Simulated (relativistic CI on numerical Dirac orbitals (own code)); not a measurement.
# Rf XXXIV (Rf³³⁺): levels and lines, part 2 of 2

Aim: the low levels of Rf³³⁺, their labels and the strongest lines; runs with one setting changed show what the result hangs on.

Calculated with an in-house relativistic CI code, version 4; Dirac-Coulomb-Breit CI, KLI orbitals optimised for each configuration.

**4. One common potential**

The run's settings:

```ini
atom Rf  Z=104  charge=33  electrons=71
nucleus A=267  rms_radius_fm=5.9532
hamiltonian dirac-coulomb  breit=on  qed=on  c_scale=1
orbitals kli  potential=mean
slater_scale 1
correlation none
mixing on
configurations
  [Xe] 4f14 5d3
  [Xe] 4f14 5d2 5f
  [Kr] 4d10 4f14 5s2 5p5 5d4
  [Xe] 4f14 5d2 5g
  [Xe] 4f14 5d2 6s
  [Kr] 4d10 4f14 5s2 5p5 5d3 5f
  [Kr] 4d10 4f14 5s 5p6 5d4
  [Xe] 4f14 5d 5f 6s
  [Xe] 4f14 5d2 6p
  [Kr] 4d10 4f14 5s2 5p5 5d3 5g
  [Kr] 4d10 4f14 5s 5p6 5d3 5f
  [Xe] 4f14 5d 6s 6p
  [Xe] 4f14 5d2 6d
  [Xe] 4f14 5d 5f 5g
  [Kr] 4d10 4f14 5s2 5p5 5d3 6s
  [Kr] 4d10 4f14 5s 5p6 5d3 5g
  [Xe] 4f14 5d2 6f
  [Xe] 4f14 5d 5g 6p
  [Xe] 4f14 5d2 7s
  [Xe] 4f14 5d2 7p
  [Xe] 4f14 5d2 6g
  [Kr] 4d10 4f14 5s 5p6 5d2 5f 6s
  [Xe] 4f14 5d2 7d
  [Xe] 4f14 5d 5f2
  [Xe] 4f14 5f3
  [Xe] 4f14 5f2 5g
  [Xe] 4f14 5f2 6s
  [Kr] 4d10 4f14 5s2 5p5 5d 5f3
  [Xe] 4f14 5d 6s2
  [Xe] 4f14 5f 6s2
  [Xe] 4f14 5g 6s2
  [Kr] 4d10 4f14 5s2 5p5 5d 5f 6s2
  [Xe] 4f14 5d 6p2
  [Xe] 4f14 5f 6p2
  [Xe] 4f14 5g 6p2
  [Xe] 4f14 6s 6p2
  [Kr] 4d10 4f14 5s2 5p5 5d 5f 6p2
end
```

From the record:

```text
status: converged
levels [i, E_cm, J2, conf, term, w_term, w_jj]:
  - [0, 0, 3, "5s2 5p6 5d3", "4F", 0.4264, 0.9812]
  - [1, 179899.81, 5, "5s2 5p6 5d3", "4F", 0.8028, 0.9851]
  - [2, 193059.86, 3, "5s2 5p6 5d3", "4P", 0.3812, 0.984]
  - [3, 205205, 9, "5s2 5p6 5d3", "2H", 0.4763, 0.9877]
  - [4, 205307.84, 7, "5s2 5p6 5d3", "2G", 0.4954, 0.9739]
  - [5, 206410.78, 1, "5s2 5p6 5d3", "4P", 0.567, 0.9898]
  - [6, 261812.17, 5, "5s2 5p6 5d3", "2D", 0.4583, 0.9659]
  - [7, 382021.87, 7, "5s2 5p6 5d3", "4F", 0.6836, 0.983]
  - [8, 394232, 9, "5s2 5p6 5d3", "4F", 0.4905, 0.9802]
  - [9, 404795.87, 3, "5s2 5p6 5d3", "4P", 0.4008, 0.9885]
  - [10, 411803.94, 1, "5s2 5p6 5d3", "2P", 0.5669, 0.9898]
  - [11, 412864.06, 5, "5s2 5p6 5d3", "4P", 0.4433, 0.967]
  - [12, 416793.19, 11, "5s2 5p6 5d3", "2H", 0.991, 0.991]
  - [13, 435857.59, 5, "5s2 5p6 5d3", "2D", 0.4462, 0.9784]
  - [14, 436689.64, 7, "5s2 5p6 5d3", "2F", 0.7608, 0.982]
  - [15, 487128.67, 3, "5s2 5p6 5d3", "2D", 0.8142, 0.9693]
  - "... 384 more rows left out ..."
n_levels_all: 9538
total_energy [Ha]: -38110.331586
configurations [conf, odd, states, E_av_cm, breit_Ha, qed_Ha, corr_Ha]:
  - ["5s2 5p6 5d3", 0, 120, 404284, 59.29, 42.81, "-"]
  - ["5s2 5p6 5d2 5f", 1, 630, 1.95055e+06, 59.26, 42.81, "-"]
  - ["5s2 5p5 5d4", 1, 1260, 2.09457e+06, 59.24, 42.8, "-"]
  - ["5s2 5p6 5d2 5g", 0, 810, 3.34871e+06, 59.24, 42.81, "-"]
  - ["5s2 5p6 5d2 6s", 0, 90, 2.2364e+06, 59.28, 42.83, "-"]
  - ["5s2 5p5 5d3 5f", 0, 10080, 3.6274e+06, 59.21, 42.8, "-"]
  - ["5s 5p6 5d4", 0, 420, 3.71103e+06, 59.24, 42.75, "-"]
  - ["5s2 5p6 5d 5f 6s", 1, 280, 3.7932e+06, 59.25, 42.83, "-"]
  - ["5s2 5p6 5d2 6p", 1, 270, 2.93803e+06, 59.28, 42.81, "-"]
  - ["5s2 5p5 5d3 5g", 1, 12960, 5.02826e+06, 59.19, 42.8, "-"]
  - ["5s 5p6 5d3 5f", 1, 3360, 5.2483e+06, 59.21, 42.75, "-"]
  - ["5s2 5p6 5d 6s 6p", 1, 120, 4.78511e+06, 59.27, 42.84, "-"]
  - ["5s2 5p6 5d2 6d", 0, 450, 3.72311e+06, 59.26, 42.81, "-"]
  - ["5s2 5p6 5d 5f 5g", 1, 2520, 4.89875e+06, 59.21, 42.81, "-"]
  - "... 23 more rows left out ..."
```

Wall time 8.2 s (1 thread of Intel Xeon 6975P-C (Granite Rapids), shared host).

How the levels moved (cm⁻¹, from the main run's lowest level):

```csv
level,main run,shift
5d3 4F5/2,179932,-32.5
5d3 [5d3/2^2 5d5/2] J=3/2,193094,-33.9
5d3 [5d3/2^2 5d5/2] J=9/2,205241,-36.1
5d3 [5d3/2^2 5d5/2] J=7/2,205344,-35.8
5d3 [5d3/2^2 5d5/2] J=1/2,206446,-35.6
5d3 [5d3/2^2 5d5/2] J=5/2 (ii),261858,-45.7
5d3 [5d3/2 5d5/2^2] J=7/2,382091,-69.1
5d3 [5d3/2 5d5/2^2] J=9/2,394303,-71.2
5d3 [5d3/2 5d5/2^2] J=3/2,404867,-70.8
5d3 [5d3/2 5d5/2^2] J=1/2,411876,-72.4
5d3 [5d3/2 5d5/2^2] J=5/2,412936,-72.0
5d3 2H11/2,416868,-74.7
```

**5. Non-relativistic limit (c × 1000)**

Settings: those of step 4 with these lines changed.

```diff
@@ -2,4 +2,4 @@
 nucleus A=267  rms_radius_fm=5.9532
-hamiltonian dirac-coulomb  breit=on  qed=on  c_scale=1
-orbitals kli  potential=mean
+hamiltonian dirac-coulomb  breit=off  qed=off  c_scale=1000
+orbitals kli  potential=per-configuration
 slater_scale 1
```

From the record:

```text
status: converged
levels [i, E_cm, J2, conf, term, w_term, w_jj]:
  - [0, 0, 3, "5s2 5p6 5d3", "4F", 0.9878, 0.3556]
  - [1, 0.065464294, 5, "5s2 5p6 5d3", "4F", 0.9878, 0.7323]
  - [2, 0.15711271, 7, "5s2 5p6 5d3", "4F", 0.9878, 0.7902]
  - [3, 0.27494524, 9, "5s2 5p6 5d3", "4F", 0.9878, 0.4741]
  - [4, 30019.843, 1, "5s2 5p6 5d3", "4P", 0.9862, 0.526]
  - [5, 30019.882, 3, "5s2 5p6 5d3", "4P", 0.9862, 0.3892]
  - [6, 30019.947, 5, "5s2 5p6 5d3", "4P", 0.9862, 0.6075]
  - [7, 35251.983, 7, "5s2 5p6 5d3", "2G", 0.9869, 0.4935]
  - [8, 35252.089, 9, "5s2 5p6 5d3", "2G", 0.9869, 0.4264]
  - [9, 45178.142, 9, "5s2 5p6 5d3", "2H", 0.987, 0.5211]
  - [10, 45178.228, 11, "5s2 5p6 5d3", "2H", 0.987, 0.987]
  - [11, 47762.3, 1, "5s2 5p6 5d3", "2P", 0.9873, 0.5266]
  - "... 388 more rows left out ..."
n_levels_all: 9538
total_energy [Ha]: -33852.338938
configurations [conf, odd, states, E_av_cm, breit_Ha, qed_Ha, corr_Ha]:
  - ["5s2 5p6 5d3", 0, 120, 80322.6, 0, 0, "-"]
  - ["5s2 5p6 5d2 5f", 1, 630, 1.51335e+06, 0, 0, "-"]
  - ["5s2 5p5 5d4", 1, 1260, 1.18037e+06, 0, 0, "-"]
  - ["5s2 5p6 5d2 5g", 0, 810, 2.94055e+06, 0, 0, "-"]
  - ["5s2 5p6 5d2 6s", 0, 90, 2.60168e+06, 0, 0, "-"]
  - ["5s2 5p5 5d3 5f", 0, 10080, 2.59888e+06, 0, 0, "-"]
  - ["5s 5p6 5d4", 0, 420, 1.83428e+06, 0, 0, "-"]
  - ["5s2 5p6 5d 5f 6s", 1, 280, 4.04362e+06, 0, 0, "-"]
  - ["5s2 5p6 5d2 6p", 1, 270, 2.89476e+06, 0, 0, "-"]
  - ["5s2 5p5 5d3 5g", 1, 12960, 4.02806e+06, 0, 0, "-"]
  - ["5s 5p6 5d3 5f", 1, 3360, 3.25552e+06, 0, 0, "-"]
  - ["5s2 5p6 5d 6s 6p", 1, 120, 5.43741e+06, 0, 0, "-"]
  - ["5s2 5p6 5d2 6d", 0, 450, 3.42456e+06, 0, 0, "-"]
  - ["5s2 5p6 5d 5f 5g", 1, 2520, 4.37638e+06, 0, 0, "-"]
  - "... 23 more rows left out ..."
```

It took 8 s on 1 thread of Intel Xeon 6975P-C (Granite Rapids), shared host.

How the levels moved (cm⁻¹, from the main run's lowest level): (levels that can't be paired are left out)

```csv
level,main run,shift
5d3 4F5/2,179932,-179932.3
5d3 [5d3/2^2 5d5/2] J=3/2,193094,-163073.9
5d3 [5d3/2^2 5d5/2] J=1/2,206446,-176426.5
5d3 [5d3/2 5d5/2^2] J=1/2,411876,-364114.1
5d3 2H11/2,416868,-371689.6
```

**6. What each setting moved**

What follows sums up all 2 parts.

| run | time | mean size of shift, levels followed (cm⁻¹) | lowest level | ionisation energy (eV) |
| --- | --- | --- | --- | --- |
| main run | 10 s | 0 | 5d3 [5d3/2^3] J=3/2 | 1073.0 |
| correlation estimate p86 | 9.9 s | 3.4 | 5d3 [5d3/2^3] J=3/2 | 1074.9 |
| one common potential | 8.2 s | 54.1 | 5d3 [5d3/2^3] J=3/2 | - |
| non-relativistic limit (c × 1000) | 8 s | 251047 | 5d3 4F3/2 | - |

The tabulated theoretical ionisation energy (NIST) is 1073 eV.

**7. Results**

| quantity | value |
| --- | --- |
| lowest level | 5d3 [5d3/2^3] J=3/2 |
| first excitation | 5d3 4F5/2, 179932 cm⁻¹ |
| lowest level of the other parity | 5p5 5d4 [5p3/2^3 5d3/2^4] J=3/2°, 141.06 eV |
| levels in the model | 9538 |
| fastest E1 line (by rate) to the lowest level among the lowest 400 of 9538 levels | 5.551 nm, from 5d2 5f [5d3/2^2 5f5/2] J=5/2° |
| ionisation energy | 1073.0 eV |
| ionisation energy, tabulated theoretical (NIST) | 1073 eV |

What this shows: 5d3 [5d3/2^3] J=3/2 comes out lowest; its LS label holds 43 % and its jj label 98 %; over the low levels the means are 56 and 98 %, so jj coupling describes them better. The ionisation energy agrees with the tabulated theoretical value within its uncertainty of 5 eV. Of the changes tried, the run «non-relativistic limit (c × 1000)» moves the low levels most, by 251047 cm⁻¹ on average. Lifetimes count radiative decay inside the model alone.
